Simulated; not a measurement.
# CH4BNSe: single points with varied inputs

Aim: run CH4BNSe under a spread of inputs, and see what each costs and gives.

The runs use an electronic-structure code, Gaussian basis; the settings change from run to run.

### 1 The molecule

The geometry comes from an earlier relaxation with PBE0-D4 in a triple-zeta def2 set; it is a stationary point, not always the lowest conformer.

SMILES `BC(N)=[Se]`, 8 atoms, charge 0, spin multiplicity 1.

Atoms are counted from 1 here; the program's logs count them from 0.

Bond lengths: B1–C2 1.528 Å, B1–H5 1.197 Å, B1–H6 1.197 Å, C2–N3 1.305 Å, C2–Se4 1.810 Å, N3–H7 1.009 Å, N3–H8 1.008 Å. Angles: C2–B1–H5 118.6°, C2–B1–H6 118.6°, H5–B1–H6 121.2°, B1–C2–N3 143.1°, B1–C2–Se4 85.2°, N3–C2–Se4 131.7°, C2–N3–H7 121.4°, C2–N3–H8 120.4°, H7–N3–H8 118.1°.

Coordinates:

```xyz
8
CH4BNSe
B    -0.11744    1.13387   -0.61640
C    -0.02201   -0.29522   -0.08377
N     0.25527   -0.99569    0.98159
Se   -0.51991   -0.78867   -1.75218
H    -1.11947    1.75519   -0.41251
H     0.88346    1.67502   -0.98657
H     0.21283   -2.00410    0.97445
H     0.51947   -0.53750    1.83948
```

### 2 revPBE/cc-pVTZ-DK

This run has finite nuclei, a point charge of 1.00 e beside it, D4 dispersion.

in.yaml

```yaml
crystal:
  periodic: [false, false, false]
  atoms:
    - {symbol: B, position_ang: [-0.117443, 1.133872, -0.616397]}
    - {symbol: C, position_ang: [-0.022008, -0.295219, -0.083771]}
    - {symbol: N, position_ang: [0.255274, -0.995694, 0.981586]}
    - {symbol: Se, position_ang: [-0.519910, -0.788670, -1.752176]}
    - {symbol: H, position_ang: [-1.119473, 1.755194, -0.412509]}
    - {symbol: H, position_ang: [0.883458, 1.675023, -0.986567]}
    - {symbol: H, position_ang: [0.212833, -2.004103, 0.974453]}
    - {symbol: H, position_ang: [0.519471, -0.537502, 1.839479]}
basis:
  gaussian: {orbitals: cc-pVTZ-DK, nuclear_model: gaussian, point_charges: [{charge: 1.00, position_ang: [4.779, 0.005, -0.002]}]}
hamiltonian: {xc: {name: revPBE}, dispersion: d4}
output: {forces: true}
```

Launch:

```
> dft run in.yaml --threads 2 --pin off --events-out ev --progress --plain --max-ram 4352MiB
```

The log of the run (excerpt; [...] marks lines left out):

```text
Functional definition: revPBE
  name "revPBE"
  cite "Zhang & Yang, Phys. Rev. Lett. 80, 890 (1998) doi:10.1103/PhysRevLett.80.890"
  cite "Perdew, Burke & Ernzerhof, Phys. Rev. Lett. 77, 3865 (1996) doi:10.1103/PhysRevLett.77.3865"
[...]
1172 factors; their error is unknown
[...]
mean field -69386.05705776 eV, -2549.8905653139 hartree, gradient 4.3e-5 eV, S^2 0.000000; 0 other end points of the search recorded, 0 dependent functions left out
[...]
reference -69386.05710199 eV, -2549.8905669395 hartree; 28, 28 occupied and 161, 161 virtual orbitals, 1172 factors
Total energy: -69386.58021788 eV, -2549.9097910940 hartree
Relativity: scalar
Atom 0 at    -0.117443     1.133872    -0.616397 Å, force    -0.091266     0.035941     0.050815 eV/Å
Atom 1 at    -0.022008    -0.295219    -0.083771 Å, force    -0.106038     0.472584    -0.366540 eV/Å
Atom 2 at     0.255274    -0.995694     0.981586 Å, force     0.359775    -0.371254     0.480510 eV/Å
Atom 3 at    -0.519910    -0.788670    -1.752176 Å, force    -0.098794    -0.173600    -0.480847 eV/Å
Atom 4 at    -1.119473     1.755194    -0.412509 Å, force    -0.047492     0.096284    -0.009493 eV/Å
Atom 5 at     0.883458     1.675023    -0.986567 Å, force     0.241993     0.158071    -0.072578 eV/Å
Atom 6 at     0.212833    -2.004103     0.974453 Å, force    -0.127322    -0.406923     0.092350 eV/Å
Atom 7 at     0.519471    -0.537502     1.839479 Å, force    -0.075329     0.132404     0.397354 eV/Å
Dipole moment:    -0.034877    -0.539617     0.670910 e Å
```

It took 2.2 s on 2 threads of Intel Xeon Platinum 8488C, shared host.

Largest force 0.706 eV/Å, dipole 4.14 D.

### 3 r2SCANh/ANO-RCC-VTZP

Edit in.yaml of step 2 so:

```diff
@@ -12,4 +12,3 @@
 basis:
-  gaussian: {orbitals: cc-pVTZ-DK, nuclear_model: gaussian, point_charges: [{charge: 1.00, position_ang: [4.779, 0.005, -0.002]}]}
-hamiltonian: {xc: {name: revPBE}, dispersion: d4}
-output: {forces: true}
+  gaussian: {orbitals: ANO-RCC-VTZP}
+hamiltonian: {xc: {name: r2SCANh}}
```

Launched as before.

The log of the run (excerpt; [...] marks lines left out):

```text
Functional definition: r2SCANh
  name "r2SCANh"
  cite "Bursch, Neugebauer, Ehlert & Grimme, J. Chem. Phys. 156, 134105 (2022) doi:10.1063/5.0086040"
  cite "Furness, Kaplan, Ning, Perdew & Sun, J. Phys. Chem. Lett. 11, 8208 (2020) doi:10.1021/acs.jpclett.0c02405"
  cite "Furness, Kaplan, Ning, Perdew & Sun, J. Phys. Chem. Lett. 11, 9248 (2020) doi:10.1021/acs.jpclett.0c03077"
  parent r2scan
[...]
1385 factors; their error is unknown
[...]
mean field -69388.95536289 eV, -2549.9970760630 hartree, gradient 2.2e-5 eV, S^2 0.000000; 0 other end points of the search recorded, 0 dependent functions left out
reference -69388.95538092 eV, -2549.9970767255 hartree; 28, 28 occupied and 161, 161 virtual orbitals, 1385 factors
Total energy: -69388.95538092 eV, -2549.9970767255 hartree
Relativity: scalar
```

Wall time 6.5 s (2 threads of Intel Xeon Platinum 8488C, shared host); peak memory 0.45 GiB.

### 4 PBEsol/6-31G*

Options: coordinates scaled by 1.05.

in.yaml

```yaml
crystal:
  periodic: [false, false, false]
  atoms:
    - {symbol: B, position_ang: [-0.123315, 1.190566, -0.647216]}
    - {symbol: C, position_ang: [-0.023109, -0.309980, -0.087959]}
    - {symbol: N, position_ang: [0.268037, -1.045479, 1.030665]}
    - {symbol: Se, position_ang: [-0.545905, -0.828104, -1.839785]}
    - {symbol: H, position_ang: [-1.175446, 1.842953, -0.433135]}
    - {symbol: H, position_ang: [0.927631, 1.758774, -1.035895]}
    - {symbol: H, position_ang: [0.223474, -2.104309, 1.023176]}
    - {symbol: H, position_ang: [0.545444, -0.564378, 1.931453]}
basis:
  gaussian: {orbitals: "6-31G*"}
hamiltonian: {xc: {name: PBEsol}}
output: {forces: true}
```

The command is unchanged.

The log of the run (excerpt; [...] marks lines left out):

```text
Functional definition: PBEsol
  name "PBEsol"
  cite "Perdew et al., Phys. Rev. Lett. 100, 136406 (2008) doi:10.1103/PhysRevLett.100.136406"
  cite "Perdew, Burke & Ernzerhof, Phys. Rev. Lett. 77, 3865 (1996) doi:10.1103/PhysRevLett.77.3865"
  parent pbesol
[...]
1032 factors; their error is unknown
[...]
mean field -68537.77267223 eV, -2518.7166891336 hartree, gradient 3.0e-5 eV, S^2 0.000000; 0 other end points of the search recorded, 0 dependent functions left out
[...]
reference -68537.77270244 eV, -2518.7166902437 hartree; 28, 28 occupied and 60, 60 virtual orbitals, 1032 factors
Total energy: -68537.77270244 eV, -2518.7166902437 hartree
Atom 0 at    -0.123315     1.190566    -0.647216 Å, force     0.066039    -0.745674     0.334688 eV/Å
Atom 1 at    -0.023109    -0.309980    -0.087959 Å, force     0.035418    -0.223658     0.154546 eV/Å
Atom 2 at     0.268037    -1.045479     1.030665 Å, force    -0.288285     0.564548    -1.084475 eV/Å
Atom 3 at    -0.545905    -0.828104    -1.839785 Å, force     0.516815     0.636142     1.714576 eV/Å
Atom 4 at    -1.175446     1.842953    -0.433135 Å, force     0.779886    -0.533505    -0.182036 eV/Å
Atom 5 at     0.927631     1.758774    -1.035895 Å, force    -0.795041    -0.470495     0.269395 eV/Å
Atom 6 at     0.223474    -2.104309     1.023176 Å, force     0.054997     1.367232     0.000729 eV/Å
Atom 7 at     0.545444    -0.564378     1.931453 Å, force    -0.369830    -0.594589    -1.207425 eV/Å
Dipole moment:     0.222314    -0.469479     0.841335 e Å
```

Run time: 0.9 s. Hardware: 2 threads of Intel Xeon Platinum 8488C, shared host.

Largest force 1.900 eV/Å, dipole 4.75 D.

### 5 BLYP/def2-SVP

in.yaml

```yaml
crystal:
  periodic: [false, false, false]
  atoms:
    - {symbol: B, position_ang: [-0.117443, 1.133872, -0.616397]}
    - {symbol: C, position_ang: [-0.022008, -0.295219, -0.083771]}
    - {symbol: N, position_ang: [0.255274, -0.995694, 0.981586]}
    - {symbol: Se, position_ang: [-0.519910, -0.788670, -1.752176]}
    - {symbol: H, position_ang: [-1.119473, 1.755194, -0.412509]}
    - {symbol: H, position_ang: [0.883458, 1.675023, -0.986567]}
    - {symbol: H, position_ang: [0.212833, -2.004103, 0.974453]}
    - {symbol: H, position_ang: [0.519471, -0.537502, 1.839479]}
basis:
  gaussian: {orbitals: def2-SVP}
hamiltonian: {xc: {name: BLYP}}
output: {forces: true}
```

Launched as before.

The log of the run (excerpt; [...] marks lines left out):

```text
Functional definition: BLYP
  name "BLYP"
  cite "Becke, Phys. Rev. A 38, 3098 (1988) doi:10.1103/PhysRevA.38.3098"
  cite "Lee, Yang & Parr, Phys. Rev. B 37, 785 (1988) doi:10.1103/PhysRevB.37.785"
[...]
1062 factors; their error is unknown
[...]
mean field -68606.84363484 eV, -2521.2550001916 hartree, gradient 5.1e-5 eV, S^2 0.000000; 0 other end points of the search recorded, 0 dependent functions left out
[...]
reference -68606.84394955 eV, -2521.2550117571 hartree; 28, 28 occupied and 66, 66 virtual orbitals, 1062 factors
Total energy: -68606.84394955 eV, -2521.2550117571 hartree
Atom 0 at    -0.117443     1.133872    -0.616397 Å, force     0.052482     0.158773     0.161087 eV/Å
Atom 1 at    -0.022008    -0.295219    -0.083771 Å, force    -0.079078     0.497373    -0.345709 eV/Å
Atom 2 at     0.255274    -0.995694     0.981586 Å, force     0.104294    -0.227536     0.395807 eV/Å
Atom 3 at    -0.519910    -0.788670    -1.752176 Å, force    -0.264619    -0.502745    -0.852990 eV/Å
Atom 4 at    -1.119473     1.755194    -0.412509 Å, force    -0.331262     0.279401     0.055226 eV/Å
Atom 5 at     0.883458     1.675023    -0.986567 Å, force     0.329940     0.252916    -0.134233 eV/Å
Atom 6 at     0.212833    -2.004103     0.974453 Å, force    -0.013314    -0.753096     0.058715 eV/Å
Atom 7 at     0.519471    -0.537502     1.839479 Å, force     0.201555     0.294914     0.662098 eV/Å
Dipole moment:     0.194309    -0.534967     0.752756 e Å
```

It took 0.95 s on 2 threads of Intel Xeon Platinum 8488C, shared host.

Largest force 1.025 eV/Å, dipole 4.53 D.

### 6 wPBEh/def2-TZVPP

Options: multiplicity 3.

Edit in.yaml of step 5 so:

```diff
@@ -12,4 +12,5 @@
 basis:
-  gaussian: {orbitals: def2-SVP}
-hamiltonian: {xc: {name: BLYP}}
+  gaussian: {orbitals: def2-TZVPP}
+magnetization: {spin_polarized: true, initial_magnetization: 2}
+hamiltonian: {xc: {name: wPBEh}}
 output: {forces: true}
```

Same command.

The log of the run (excerpt; [...] marks lines left out):

```text
Functional definition: wPBEh
  name "wPBEh"
  cite "Heyd, Scuseria & Ernzerhof, J. Chem. Phys. 118, 8207 (2003) doi:10.1063/1.1564060"
  cite "Krukau, Vydrov, Izmaylov & Scuseria, J. Chem. Phys. 125, 224106 (2006) doi:10.1063/1.2404663"
  cite "Heyd & Scuseria, J. Chem. Phys. 120, 7274 (2004) doi:10.1063/1.1668634"
  cite "Ernzerhof & Perdew, J. Chem. Phys. 109, 3313 (1998) doi:10.1063/1.476928"
  cite "Perdew, Burke & Ernzerhof, Phys. Rev. Lett. 77, 3865 (1996) doi:10.1103/PhysRevLett.77.3865"
  parent pbe
[...]
1152 factors; their error is unknown
93 factors; integrals over basis functions are off by at most 4.6e-7 eV
[...]
mean field -68603.99521771 eV, -2521.1503227928 hartree, gradient 1.8e-5 eV, S^2 2.009136; 3 other end points of the search recorded, 0 dependent functions left out
[...]
reference -68603.99525782 eV, -2521.1503242667 hartree; 29, 27 occupied and 168, 170 virtual orbitals, 1152 factors
Total energy: -68603.99525782 eV, -2521.1503242667 hartree
Atom 0 at    -0.117443     1.133872    -0.616397 Å, force     0.189192    -0.977282     0.796831 eV/Å
Atom 1 at    -0.022008    -0.295219    -0.083771 Å, force     0.003097     3.419056    -0.466850 eV/Å
Atom 2 at     0.255274    -0.995694     0.981586 Å, force     0.623539    -2.374171     2.507271 eV/Å
Atom 3 at    -0.519910    -0.788670    -1.752176 Å, force    -0.617798    -0.600301    -2.071894 eV/Å
Atom 4 at    -1.119473     1.755194    -0.412509 Å, force    -0.262479     0.245114    -0.334941 eV/Å
Atom 5 at     0.883458     1.675023    -0.986567 Å, force     0.062880     0.232057    -0.428200 eV/Å
Atom 6 at     0.212833    -2.004103     0.974453 Å, force     0.059532     0.223601     0.176551 eV/Å
Atom 7 at     0.519471    -0.537502     1.839479 Å, force    -0.057962    -0.168074    -0.178768 eV/Å
Dipole moment:     0.095185    -0.507704     0.403086 e Å
```

Wall time 11 s (2 threads of Intel Xeon Platinum 8488C, shared host); peak memory 0.62 GiB.

Largest force 3.509 eV/Å, dipole 3.15 D, ⟨S²⟩ 2.009.

[end of part 1 of 2]
